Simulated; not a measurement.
**As2H (quartet): PBE, BLYP, r2SCAN, B97M-V, PBE0, B3LYP, wB97M-V, B2PLYP over vertical spin and charge gaps, def2-QZVPP**

How well do these functionals follow the top wave-function level for As2H (quartet) over vertical spin and charge gaps?

The runs use an electronic-structure code, Gaussian basis; def2-QZVPP, all electrons in the functionals, frozen cores in the correlation of double hybrids and RPA.

Plan: PBE, BLYP, r2SCAN, B97M-V, PBE0, B3LYP, wB97M-V, B2PLYP, at charge 0, quartet; charge 0, doublet; charge 0, sextet; charge 1, triplet; charge 1, quintet (not every functional at every point).

10 further runs of the same task are left out: 1 that didn't finish, 9 set aside as unsound or not needed.

### 1 What is computed

The geometry is a PBE0/def2-TZVP stationary point (not a proven minimum). No spin-orbit coupling is included. The filled d shell of As may be among the frozen orbitals whatever the setting's name suggests.

3 atoms, charge 0, spin multiplicity 4.

Atoms are counted from 1 here; the program's logs count them from 0.

Bond lengths: As1–As2 2.491 Å, As1–H3 1.530 Å. Angles: As2–As1–H3 92.0°.

No dispersion term is added; B97M-V, wB97M-V hold VV10 nonlocal correlation. B3LYP takes the VWN-RPA correlation.

The geometry shown and the zero of energy belong to the point charge 0, quartet. The yardstick, RCCSD(T), and other wave-function levels (R restricted, U unrestricted, valence and pair active spaces) come from earlier runs.

### 2 PBE, charge 0, quartet

Input file in.yaml:

```yaml
crystal:
  periodic: [false, false, false]
  atoms:
    - {symbol: As, position_ang: [0.000000, -0.525099, 0.802993]}
    - {symbol: As, position_ang: [0.000000, -0.477272, -1.687686]}
    - {symbol: H, position_ang: [0.000000, 1.002371, 0.884693]}
basis:
  gaussian: {orbitals: "def2-QZVPP.json"}
magnetization: {spin_polarized: true, initial_magnetization: 3}
hamiltonian: {xc: {name: PBE}}
output: {orbitals: {seedname: orbitals}}
```

Launch:

```
dft run in.yaml --threads 1 --pin off --events-out ev --progress --plain --max-ram 2393MiB
```

Log, cut to the lines that bear on the results:

```text
Functional definition: PBE
  name "PBE"
  cite "Perdew, Burke & Ernzerhof, Phys. Rev. Lett. 77, 3865 (1996) doi:10.1103/PhysRevLett.77.3865"
  parent pbe
[...]
1040 factors; their error is unknown
[...]
mean field -121681.51942719 eV, -4471.7133602532 hartree, gradient 4.1e-5 eV, S^2 3.756760; 4 other end points of the search recorded, 0 dependent functions left out
reference -121681.51946169 eV, -4471.7133615208 hartree; 35, 32 occupied and 173, 176 virtual orbitals, 1040 factors
Total energy: -121681.51946169 eV, -4471.7133615208 hartree
```

It took 18 s on 1 thread of Arm Neoverse V2, shared host; peak memory 0.45 GiB.

From the report: ⟨S²⟩ of the determinant 3.757 (pure quartet: 3.75).

### 3 PBE, charge 0, sextet

in.yaml, as its differences from that of step 2:

```diff
@@ -8,3 +8,3 @@
   gaussian: {orbitals: "def2-QZVPP.json"}
-magnetization: {spin_polarized: true, initial_magnetization: 3}
+magnetization: {spin_polarized: true, initial_magnetization: 5}
 hamiltonian: {xc: {name: PBE}}
```

Same command.

Log, cut to the lines that bear on the results:

```text
Functional definition: PBE
  name "PBE"
  cite "Perdew, Burke & Ernzerhof, Phys. Rev. Lett. 77, 3865 (1996) doi:10.1103/PhysRevLett.77.3865"
  parent pbe
[...]
1040 factors; their error is unknown
[...]
mean field -121677.63591110 eV, -4471.5706436689 hartree, gradient 4.4e-5 eV, S^2 8.754314; 1 other end points of the search recorded, 0 dependent functions left out
reference -121677.63594620 eV, -4471.5706449591 hartree; 36, 31 occupied and 172, 177 virtual orbitals, 1040 factors
Total energy: -121677.63594620 eV, -4471.5706449591 hartree
```

It took 12 s on 1 thread of Arm Neoverse V2, shared host; peak memory 0.27 GiB.

From the report: ⟨S²⟩ of the determinant 8.754 (pure sextet: 8.75).

From charge 0, quartet: +3.884 eV.

### 4 PBE, charge 1, triplet

in.yaml, as its differences from that of step 3:

```diff
@@ -8,3 +8,4 @@
   gaussian: {orbitals: "def2-QZVPP.json"}
-magnetization: {spin_polarized: true, initial_magnetization: 5}
+total_charge: 1
+magnetization: {spin_polarized: true, initial_magnetization: 2}
 hamiltonian: {xc: {name: PBE}}
```

Same command.

Log, cut to the lines that bear on the results:

```text
Functional definition: PBE
  name "PBE"
  cite "Perdew, Burke & Ernzerhof, Phys. Rev. Lett. 77, 3865 (1996) doi:10.1103/PhysRevLett.77.3865"
  parent pbe
[...]
1040 factors; their error is unknown
[...]
mean field -121673.61452251 eV, -4471.4228603642 hartree, gradient 1.2e-5 eV, S^2 2.004235; 10 other end points of the search recorded, 0 dependent functions left out
reference -121673.61456114 eV, -4471.4228617838 hartree; 34, 32 occupied and 174, 176 virtual orbitals, 1040 factors
Total energy: -121673.61456114 eV, -4471.4228617838 hartree
```

Wall time 41 s (1 thread of Arm Neoverse V2, shared host); peak memory 0.51 GiB.

From the report: ⟨S²⟩ of the determinant 2.004 (pure triplet: 2.00).

From charge 0, quartet: +7.905 eV.

### 5 PBE, charge 1, quintet

in.yaml, as its differences from that of step 4:

```diff
@@ -9,3 +9,3 @@
 total_charge: 1
-magnetization: {spin_polarized: true, initial_magnetization: 2}
+magnetization: {spin_polarized: true, initial_magnetization: 4}
 hamiltonian: {xc: {name: PBE}}
```

Launched as before.

Log, cut to the lines that bear on the results:

```text
Functional definition: PBE
  name "PBE"
  cite "Perdew, Burke & Ernzerhof, Phys. Rev. Lett. 77, 3865 (1996) doi:10.1103/PhysRevLett.77.3865"
  parent pbe
[...]
1040 factors; their error is unknown
[...]
mean field -121672.13359855 eV, -4471.3684374125 hartree, gradient 9.5e-6 eV, S^2 6.004771; 0 other end points of the search recorded, 0 dependent functions left out
reference -121672.13364093 eV, -4471.3684389697 hartree; 35, 31 occupied and 173, 177 virtual orbitals, 1040 factors
Total energy: -121672.13364093 eV, -4471.3684389697 hartree
```

Run time: 8 s. Hardware: 1 thread of Arm Neoverse V2, shared host; peak memory 0.27 GiB.

From the report: ⟨S²⟩ of the determinant 6.005 (pure quintet: 6.00).

From charge 0, quartet: +9.386 eV.

### 6 BLYP, charge 0, quartet

in.yaml, as its differences from that of step 5:

```diff
@@ -8,5 +8,3 @@
   gaussian: {orbitals: "def2-QZVPP.json"}
-total_charge: 1
-magnetization: {spin_polarized: true, initial_magnetization: 4}
-hamiltonian: {xc: {name: PBE}}
-output: {orbitals: {seedname: orbitals}}
+magnetization: {spin_polarized: true, initial_magnetization: 3}
+hamiltonian: {xc: {name: BLYP}}
```

Launched as before.

Log, cut to the lines that bear on the results:

```text
Functional definition: BLYP
  name "BLYP"
  cite "Becke, Phys. Rev. A 38, 3098 (1988) doi:10.1103/PhysRevA.38.3098"
  cite "Lee, Yang & Parr, Phys. Rev. B 37, 785 (1988) doi:10.1103/PhysRevB.37.785"
[...]
1040 factors; their error is unknown
[...]
mean field -121702.57477171 eV, -4472.4871298923 hartree, gradient 6.1e-6 eV, S^2 3.754528; 4 other end points of the search recorded, 0 dependent functions left out
reference -121702.57504158 eV, -4472.4871398100 hartree; 35, 32 occupied and 173, 176 virtual orbitals, 1040 factors
Total energy: -121702.57504158 eV, -4472.4871398100 hartree
```

Wall time 19 s (1 thread of Arm Neoverse V2, shared host); peak memory 0.45 GiB.

From the report: ⟨S²⟩ of the determinant 3.755 (pure quartet: 3.75).

### 7 BLYP, charge 0, sextet

in.yaml, as its differences from that of step 6:

```diff
@@ -8,3 +8,3 @@
   gaussian: {orbitals: "def2-QZVPP.json"}
-magnetization: {spin_polarized: true, initial_magnetization: 3}
+magnetization: {spin_polarized: true, initial_magnetization: 5}
 hamiltonian: {xc: {name: BLYP}}
```

Launched as before.

Log, cut to the lines that bear on the results:

```text
Functional definition: BLYP
  name "BLYP"
  cite "Becke, Phys. Rev. A 38, 3098 (1988) doi:10.1103/PhysRevA.38.3098"
  cite "Lee, Yang & Parr, Phys. Rev. B 37, 785 (1988) doi:10.1103/PhysRevB.37.785"
[...]
1040 factors; their error is unknown
[...]
mean field -121698.50989694 eV, -4472.3377484997 hartree, gradient 6.9e-6 eV, S^2 8.752848; 1 other end points of the search recorded, 0 dependent functions left out
reference -121698.51016078 eV, -4472.3377581957 hartree; 36, 31 occupied and 172, 177 virtual orbitals, 1040 factors
Total energy: -121698.51016078 eV, -4472.3377581957 hartree
```

It took 12 s on 1 thread of Arm Neoverse V2, shared host; peak memory 0.27 GiB.

From the report: ⟨S²⟩ of the determinant 8.753 (pure sextet: 8.75).

From charge 0, quartet: +4.065 eV.

### 8 BLYP, charge 1, triplet

in.yaml, as its differences from that of step 7:

```diff
@@ -8,3 +8,4 @@
   gaussian: {orbitals: "def2-QZVPP.json"}
-magnetization: {spin_polarized: true, initial_magnetization: 5}
+total_charge: 1
+magnetization: {spin_polarized: true, initial_magnetization: 2}
 hamiltonian: {xc: {name: BLYP}}
```

Launched as before.

Log, cut to the lines that bear on the results:

```text
Functional definition: BLYP
  name "BLYP"
  cite "Becke, Phys. Rev. A 38, 3098 (1988) doi:10.1103/PhysRevA.38.3098"
  cite "Lee, Yang & Parr, Phys. Rev. B 37, 785 (1988) doi:10.1103/PhysRevB.37.785"
[...]
1040 factors; their error is unknown
[...]
mean field -121694.91803905 eV, -4472.2057501569 hartree, gradient 2.5e-5 eV, S^2 2.002829; 12 other end points of the search recorded, 0 dependent functions left out
reference -121694.91831310 eV, -4472.2057602282 hartree; 34, 32 occupied and 174, 176 virtual orbitals, 1040 factors
Total energy: -121694.91831310 eV, -4472.2057602282 hartree
```

Wall time 43 s (1 thread of Arm Neoverse V2, shared host); peak memory 0.51 GiB.

From the report: ⟨S²⟩ of the determinant 2.003 (pure triplet: 2.00).

From charge 0, quartet: +7.657 eV.

### 9 BLYP, charge 1, quintet

in.yaml, as its differences from that of step 8:

```diff
@@ -9,3 +9,3 @@
 total_charge: 1
-magnetization: {spin_polarized: true, initial_magnetization: 2}
+magnetization: {spin_polarized: true, initial_magnetization: 4}
 hamiltonian: {xc: {name: BLYP}}
```

Same command.

Log, cut to the lines that bear on the results:

```text
Functional definition: BLYP
  name "BLYP"
  cite "Becke, Phys. Rev. A 38, 3098 (1988) doi:10.1103/PhysRevA.38.3098"
  cite "Lee, Yang & Parr, Phys. Rev. B 37, 785 (1988) doi:10.1103/PhysRevB.37.785"
[...]
1040 factors; their error is unknown
[...]
mean field -121693.24880511 eV, -4472.1444069411 hartree, gradient 1.4e-5 eV, S^2 6.003043; 1 other end points of the search recorded, 0 dependent functions left out
reference -121693.24908873 eV, -4472.1444173639 hartree; 35, 31 occupied and 173, 177 virtual orbitals, 1040 factors
Total energy: -121693.24908873 eV, -4472.1444173639 hartree
```

Run time: 13 s. Hardware: 1 thread of Arm Neoverse V2, shared host; peak memory 0.27 GiB.

From the report: ⟨S²⟩ of the determinant 6.003 (pure quintet: 6.00).

From charge 0, quartet: +9.326 eV.

### 10 r2SCAN, charge 0, quartet

in.yaml, as its differences from that of step 9:

```diff
@@ -8,4 +8,3 @@
   gaussian: {orbitals: "def2-QZVPP.json"}
-total_charge: 1
-magnetization: {spin_polarized: true, initial_magnetization: 4}
-hamiltonian: {xc: {name: BLYP}}
+magnetization: {spin_polarized: true, initial_magnetization: 3}
+hamiltonian: {xc: {name: r2SCAN}}
```

Same command.

Log, cut to the lines that bear on the results:

```text
Functional definition: r2SCAN
  name "r2SCAN"
  cite "Furness, Kaplan, Ning, Perdew & Sun, J. Phys. Chem. Lett. 11, 8208 (2020) doi:10.1021/acs.jpclett.0c02405"
  cite "Furness, Kaplan, Ning, Perdew & Sun, J. Phys. Chem. Lett. 11, 9248 (2020) doi:10.1021/acs.jpclett.0c03077"
  parent r2scan
[...]
1040 factors; their error is unknown
[...]
mean field -121699.21703778 eV, -4472.3637354462 hartree, gradient 2.2e-5 eV, S^2 3.764648; 2 other end points of the search recorded, 0 dependent functions left out
reference -121699.21705208 eV, -4472.3637359718 hartree; 35, 32 occupied and 173, 176 virtual orbitals, 1040 factors
Total energy: -121699.21705208 eV, -4472.3637359718 hartree
```

Wall time 24 s (1 thread of Arm Neoverse V2, shared host); peak memory 0.31 GiB.

From the report: ⟨S²⟩ of the determinant 3.765 (pure quartet: 3.75).

### 11 r2SCAN, charge 0, sextet

in.yaml, as its differences from that of step 10:

```diff
@@ -8,3 +8,3 @@
   gaussian: {orbitals: "def2-QZVPP.json"}
-magnetization: {spin_polarized: true, initial_magnetization: 3}
+magnetization: {spin_polarized: true, initial_magnetization: 5}
 hamiltonian: {xc: {name: r2SCAN}}
```

The command is unchanged.

Log, cut to the lines that bear on the results:

```text
Functional definition: r2SCAN
  name "r2SCAN"
  cite "Furness, Kaplan, Ning, Perdew & Sun, J. Phys. Chem. Lett. 11, 8208 (2020) doi:10.1021/acs.jpclett.0c02405"
  cite "Furness, Kaplan, Ning, Perdew & Sun, J. Phys. Chem. Lett. 11, 9248 (2020) doi:10.1021/acs.jpclett.0c03077"
  parent r2scan
[...]
1040 factors; their error is unknown
[...]
mean field -121695.30861171 eV, -4472.2201034377 hartree, gradient 6.6e-5 eV, S^2 8.757726; 0 other end points of the search recorded, 0 dependent functions left out
reference -121695.30862576 eV, -4472.2201039537 hartree; 36, 31 occupied and 172, 177 virtual orbitals, 1040 factors
Total energy: -121695.30862576 eV, -4472.2201039537 hartree
```

Wall time 20 s (1 thread of Arm Neoverse V2, shared host); peak memory 0.31 GiB.

From the report: ⟨S²⟩ of the determinant 8.758 (pure sextet: 8.75).

From charge 0, quartet: +3.908 eV.

### 12 r2SCAN, charge 1, triplet

in.yaml, as its differences from that of step 11:

```diff
@@ -8,3 +8,4 @@
   gaussian: {orbitals: "def2-QZVPP.json"}
-magnetization: {spin_polarized: true, initial_magnetization: 5}
+total_charge: 1
+magnetization: {spin_polarized: true, initial_magnetization: 2}
 hamiltonian: {xc: {name: r2SCAN}}
```

The command is unchanged.

Log, cut to the lines that bear on the results:

```text
Functional definition: r2SCAN
  name "r2SCAN"
  cite "Furness, Kaplan, Ning, Perdew & Sun, J. Phys. Chem. Lett. 11, 8208 (2020) doi:10.1021/acs.jpclett.0c02405"
  cite "Furness, Kaplan, Ning, Perdew & Sun, J. Phys. Chem. Lett. 11, 9248 (2020) doi:10.1021/acs.jpclett.0c03077"
  parent r2scan
[...]
1040 factors; their error is unknown
[...]
mean field -121691.00812217 eV, -4472.0620633619 hartree, gradient 1.3e-5 eV, S^2 2.009118; 11 other end points of the search recorded, 0 dependent functions left out
reference -121691.00813786 eV, -4472.0620639386 hartree; 34, 32 occupied and 174, 176 virtual orbitals, 1040 factors
Total energy: -121691.00813786 eV, -4472.0620639386 hartree
```

Wall time 2 min (1 thread of Arm Neoverse V2, shared host); peak memory 0.55 GiB.

From the report: ⟨S²⟩ of the determinant 2.009 (pure triplet: 2.00).

From charge 0, quartet: +8.209 eV.

### 13 r2SCAN, charge 1, quintet

in.yaml, as its differences from that of step 12:

```diff
@@ -9,3 +9,3 @@
 total_charge: 1
-magnetization: {spin_polarized: true, initial_magnetization: 2}
+magnetization: {spin_polarized: true, initial_magnetization: 4}
 hamiltonian: {xc: {name: r2SCAN}}
```

Launched as before.

Log, cut to the lines that bear on the results:

```text
Functional definition: r2SCAN
  name "r2SCAN"
  cite "Furness, Kaplan, Ning, Perdew & Sun, J. Phys. Chem. Lett. 11, 8208 (2020) doi:10.1021/acs.jpclett.0c02405"
  cite "Furness, Kaplan, Ning, Perdew & Sun, J. Phys. Chem. Lett. 11, 9248 (2020) doi:10.1021/acs.jpclett.0c03077"
  parent r2scan
[...]
1040 factors; their error is unknown
[...]
mean field -121689.73432430 eV, -4472.0152521534 hartree, gradient 7.9e-6 eV, S^2 6.010021; 0 other end points of the search recorded, 0 dependent functions left out
reference -121689.73434051 eV, -4472.0152527491 hartree; 35, 31 occupied and 173, 177 virtual orbitals, 1040 factors
Total energy: -121689.73434051 eV, -4472.0152527491 hartree
```

Run time: 21 s. Hardware: 1 thread of Arm Neoverse V2, shared host; peak memory 0.31 GiB.

From the report: ⟨S²⟩ of the determinant 6.010 (pure quintet: 6.00).

From charge 0, quartet: +9.483 eV.

(Continued in part 2 of 3.)
